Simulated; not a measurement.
**YGa2: response to strain**

Aim: deform YGa2 (zz strain of +2 %) and compute stress, forces and field gradients with LAPW, PAW and all-electron datasets made for the crystal.

Computed with an electronic-structure code (DFT LDA, scalar-relativistic, unless a step's input says otherwise).

## (1) The system as given

Symmetry: P6/mmm, No. 191, hexagonal system. The conventional cell has a = 4.211 Å, b = 4.211 Å, c = 4.112 Å, α = 90.00°, β = 90.00°, γ = 120.00°. Y (site symmetry 6/mmm) has 12 Ga at 3.18 Å in its first shell of neighbours. Around Ga (site symmetry -6m2) lie 3 Ga at 2.43 Å.

As a file:

```cif
data_structure
_symmetry_space_group_name_H-M 'P6/mmm'
_symmetry_Int_Tables_number 191
_cell_length_a 4.2110
_cell_length_b 4.2110
_cell_length_c 4.1120
_cell_angle_alpha 90.000
_cell_angle_beta 90.000
_cell_angle_gamma 120.000
_cell_volume 63.15
loop_
_atom_site_label
_atom_site_type_symbol
_atom_site_symmetry_multiplicity
_atom_site_Wyckoff_symbol
_atom_site_fract_x
_atom_site_fract_y
_atom_site_fract_z
_atom_site_occupancy
Y1 Y 1 a 0.00000 0.00000 0.00000 1
Ga1 Ga 2 d 0.33333 0.66667 0.50000 1
```

The file gives the conventional cell by its symmetry; the runs use the cell typed in the input.

Atoms are numbered in the order of the input: Y1, Ga2, Ga3.

## (2) The deformed structure

Space group P6/mmm before, P6/mmm after.

## (3) Full-potential LAPW

Contents of input.yaml:

```yaml
crystal:
  lattice:
    - [4.2109987116, 0.0, 0.0]
    - [-2.1054993558, 3.6468318596, 0.0]
    - [0.0, 0.0, 4.19424]
  atoms:
    - { symbol: "Y", position: [0.0, 0.0, 0.0] }
    - { symbol: Ga, position: [0.3333333333, 0.6666666667, 0.5] }
    - { symbol: Ga, position: [0.6666666667, 0.3333333333, 0.5] }
kpoints:
  mp_grid: { grid: [11, 11, 10] }
  band_path:
    path:
      - [0.0, 0.0, 0.0]
      - [0.5, 0.0, 0.0]
      - [0.3333333333, 0.3333333333, 0.0]
      - [0.0, 0.0, 0.0]
      - [0.0, 0.0, 0.5]
      - [0.5, 0.0, 0.5]
      - [0.3333333333, 0.3333333333, 0.5]
      - [0.0, 0.0, 0.5]
      - [0.5, 0.0, 0.5]
    npoints: 5
scf:
  occupations: { method: fermi_dirac, width: 0.03 }
hamiltonian:
  xc: lda
  pseudopotentials: { kind: all_electron, lapw: { basis_error: 0.001 } }
output:
  forces: true
  stress: true
  eigenvalues: true
```

On the command line:

```bash
$ dft run input.yaml --threads 1 --pin off --max-ram 4096MiB --backend cpu --events-out ev --progress --plain --runs-dir out
```

The log of the run, cut to the lines that bear on the results:

```text
LAPW: plane waves up to 9.281 Å⁻¹, error target 1.0e-3 eV per atom; small_component_spin mean_spin; Ga in spheres of 1.216 Å, 21 of its electrons in bands, Dirac shells []; Y in spheres of 1.216 Å, 29 of its electrons in bands, Dirac shells []
[...]
Pseudopotentials: kind: all_electron
Pseudopotential: Y, LAPW, valence charge 29, Koelling and Harmon's equation, gaussian nucleus
Pseudopotential: Ga, LAPW, valence charge 21, Koelling and Harmon's equation, gaussian nucleus
Functional definition: SPW92
[...]
Crystal: 3 atoms, lattice volume = 64.410 Å³
Basis set: ecut = 328.2147378649373 eV, 889 PW (Γ), exchange–correlation at level 2
Bands: 43, of which v1, the nominal top of the filled ones, is band 36 counted from 1 (35 counted from 0)
Symmetry: 24 space group operations
Space group: P6/mmm (ITA 191), of the structure as read, at distance tolerance 4.0e-5 Å
k-points: 96 of 1210
[...]
SCF iter   1: F=—  HF=-197666.589259 eV  |F-HF|=—  |Δ(HF+E_count)|=         —  Δρ=2.08e-2  dr2=5.11e-1  ethr=7.18e-4  ⟨swp⟩=2.5  Hψ=25433  notcnv=0
[...]
SCF iter  10: F=-197666.291203 eV  HF=-197666.291203 eV  |F-HF|=1.10e-8  |Δ(HF+E_count)|=   1.59e-8  Δρ=2.40e-6  dr2=8.47e-9  ethr=1.47e-10  ⟨swp⟩=3.0  Hψ=11661  notcnv=0
[...]
the search or the solves at the SCF's close seem to have found levels that the self-consistency loop had missed (the run counts 1). By its estimate they hold under 1e-12 electrons; where the run keeps them, the occupations were computed again with them
NSCF: frozen V_eff on 41 k-points
SCF converged after 10 iterations
Free energy (F): -197666.291203 eV
[...]
E sigma→0 (E₀):  -197666.289511 eV
Entropy (-TS):   -0.003383 eV (-1.128 meV/atom)
Fermi energy:    12.036116 eV
[...]
--- Forces (eV/Å), atoms counted from 1 ---
  atom   1  Y     -0.00000000    -0.00000000     0.00000000
  atom   2  Ga     0.00000000    -0.00000000    -0.00000000
  atom   3  Ga     0.00000000     0.00000000     0.00000000
[...]
--- Stress (GPa, compression-positive) ---
       -6.717931      -0.000000       0.000000
       -0.000000      -6.717931       0.000000
        0.000000       0.000000      -6.505619
  P = ⅓ Tr σ = -6.6472 GPa (-66.472 kbar)
--- Band table (eV; the first three rows and the last of 96) ---
[...]
```

Run time: 1.8 min. Hardware: 1 thread of Arm Neoverse V1, shared host; peak memory 0.75 GiB.

Result: pressure -6.65 GPa; no gap.

## (4) Frozen-core PAW

Contents of input.yaml:

```yaml
crystal:
  lattice:
    - [4.2109987116, 0.0, 0.0]
    - [-2.1054993558, 3.6468318596, 0.0]
    - [0.0, 0.0, 4.19424]
  atoms:
    - { symbol: "Y", position: [0.0, 0.0, 0.0] }
    - { symbol: Ga, position: [0.3333333333, 0.6666666667, 0.5] }
    - { symbol: Ga, position: [0.6666666667, 0.3333333333, 0.5] }
kpoints:
  mp_grid: { grid: [11, 11, 10] }
scf:
  occupations: { method: fermi_dirac, width: 0.03 }
hamiltonian:
  xc: lda
  pseudopotentials: { kind: paw }
output:
  forces: true
  stress: true
  eigenvalues: true
  efg: { contact_densities: true }
```

On the command line:

```bash
$ dft run input.yaml --threads 1 --pin off --max-ram 4096MiB --backend cpu --events-out ev --progress --plain --runs-dir out
```

The log of the run, cut to the lines that bear on the results:

```text
Y: output.efg is read without spin–orbit coupling, which moves field gradients at and beside such atoms by some per cent and up to a factor of two; PAW files take it under magnetization.noncollinear and magnetization.spin_orbit
[...]
Pseudopotentials: kind: paw
Pseudopotential: Y, paw, valence charge 11, recommended cutoff 420 eV (normal)
Pseudopotential: Ga, paw, valence charge 13, recommended cutoff 420 eV (normal)
[... 1 set-up line as earlier in the session ...]
[...]
Crystal: 3 atoms, lattice volume = 64.410 Å³
Basis set: ecut = 420 eV, 1233 PW (Γ)
Bands: 23, of which v1, the nominal top of the filled ones, is band 19 counted from 1 (18 counted from 0)
[... 2 set-up lines as earlier in the session ...]
k-points: 96 of 1210
[...]
  atom   2  Ga    -0.00000000    -0.00000000    -0.00000000
  atom   3  Ga    -0.00000000     0.00000000     0.00000000
[...]
--- Stress (GPa, compression-positive) ---
       -6.730440      -0.000000       0.000000
       -0.000000      -6.730440       0.000000
        0.000000       0.000000      -6.511860
  P = ⅓ Tr σ = -6.6576 GPa (-66.576 kbar)
--- PAW observables at the nuclei: V_zz in 10²¹ V/m², potentials from the cell's mean, atoms counted from 1 ---
  atom   1  Y  V_zz =    +1.176565   η = 0.0000   by run symmetry: allowed
            electrostatic potential = -5715.879909 V   contact ρ = 441920.564033 e/Å³
  atom   2  Ga V_zz =    +0.585909   η = 0.0000   by run symmetry: allowed
            electrostatic potential = -4133.881858 V   contact ρ = 186472.245285 e/Å³
  atom   3  Ga V_zz =    +0.585909   η = 0.0000   by run symmetry: allowed
            electrostatic potential = -4133.881858 V   contact ρ = 186472.245285 e/Å³
--- Band table (eV; the first three rows and the last of 96) ---
[... band rows left out ...]
[...]
```

It took 13 s on 1 thread of Arm Neoverse V1, shared host; peak memory 0.45 GiB.

In short: pressure -6.66 GPa; no gap; Vzz Y1 1.18 (η = 0.00), Ga2 0.59 (η = 0.00) (10²¹ V/m²).

## (5) Datasets made for this crystal

input.yaml, as its differences from that of step 4:

```diff
@@ -15,3 +15,3 @@
   xc: lda
-  pseudopotentials: { kind: paw }
+  pseudopotentials: { kind: all_electron, datasets: crystal }
 output:
```

On the command line:

```bash
$ dft run input.yaml --threads 1 --pin off --max-ram 4096MiB --backend cpu --events-out ev --progress --plain --runs-dir out
```

The log of the run, cut to the lines that bear on the results:

```text
[...]
Y: output.efg is read without spin–orbit coupling, which moves field gradients at and beside such atoms by some per cent and up to a factor of two; PAW files take it under magnetization.noncollinear and magnetization.spin_orbit
[...]
[... 1 set-up line as earlier in the session ...]
Pseudopotential: Y, paw, valence charge 11, recommended cutoff 300 eV (normal), Koelling and Harmon's equation, gaussian nucleus
Pseudopotential: Ga, paw, valence charge 13, recommended cutoff 300 eV (normal), Koelling and Harmon's equation, gaussian nucleus
[... 1 set-up line as earlier in the session ...]
[...]
Crystal: 3 atoms, lattice volume = 64.410 Å³
Basis set: ecut = 300 eV, 761 PW (Γ)
Bands: 23, of which v1, the nominal top of the filled ones, is band 19 counted from 1 (18 counted from 0)
[... 2 set-up lines as earlier in the session ...]
[...]
       -6.716466      -0.000000       0.000000
       -0.000000      -6.716466       0.000000
        0.000000       0.000000      -6.507236
  P = ⅓ Tr σ = -6.6467 GPa (-66.467 kbar)
--- PAW observables at the nuclei: V_zz in 10²¹ V/m², potentials from the cell's mean, atoms counted from 1 ---
  atom   1  Y  V_zz =    +1.178458   η = 0.0000   by run symmetry: allowed
            electrostatic potential = -5711.780447 V   contact ρ = 441980.728761 e/Å³
  atom   2  Ga V_zz =    +0.512393   η = 0.0000   by run symmetry: allowed
            electrostatic potential = -4130.483826 V   contact ρ = 186538.821875 e/Å³
  atom   3  Ga V_zz =    +0.512393   η = 0.0000   by run symmetry: allowed
            electrostatic potential = -4130.483826 V   contact ρ = 186538.821875 e/Å³
--- Band table (eV; the first three rows and the last of 96) ---
  k-point 0: bands = ["-30.5894", "-10.6349", "-10.5507", "-10.5507", "-2.7893", "-2.7128", "-2.7128", "-2.6628", "-2.6628", "-2.5208", "-2.5208", "-2.3979", "-2.3979", "-2.3457", "2.2943", "11.2762", "11.2762", "11.7974", "11.8193", "13.1166"]
[...]
```

Run time: 24 s. Hardware: 1 thread of Arm Neoverse V1, shared host; peak memory 0.64 GiB.

Read from it: pressure -6.65 GPa; no gap; Vzz Y1 1.18 (η = 0.00), Ga2 0.51 (η = 0.00) (10²¹ V/m²).

## (6) Stress and forces compared

Stress (GPa, compression positive):

| method | xx | yy | zz | yz | xz | xy |
| --- | --- | --- | --- | --- | --- | --- |
| LAPW | -6.72 | -6.72 | -6.51 | 0.00 | 0.00 | 0.00 |
| PAW | -6.73 | -6.73 | -6.51 | 0.00 | 0.00 | 0.00 |
| crystal datasets | -6.72 | -6.72 | -6.51 | 0.00 | 0.00 | 0.00 |

| method | pressure (GPa) | Vzz Y1 (10²¹ V/m²) | Vzz Ga2 (10²¹ V/m²) | SCF cycles, by the record's count |
| --- | --- | --- | --- | --- |
| LAPW | -6.65 | – | – | 10 |
| PAW | -6.66 | 1.18 | 0.59 | 7 |
| crystal datasets | -6.65 | 1.18 | 0.51 | 9 |

## (7) Results

| quantity | value |
| --- | --- |
| pressure | LAPW -6.65, PAW -6.66, crystal datasets -6.65 GPa |
| largest shear or deviatoric stress (LAPW) | 0.14 GPa |

In words: The largest part of the stress beyond the pressure is 0.14 GPa in size, in the zz component; the atoms are carried along and not relaxed. No run of the undeformed cell stands beside it, so pressure and stress hold what the given cell had before the change, as far as its symmetry allows. PAW: stress within 0.02 GPa of LAPW. Crystal datasets: stress within 0.01 GPa of LAPW.
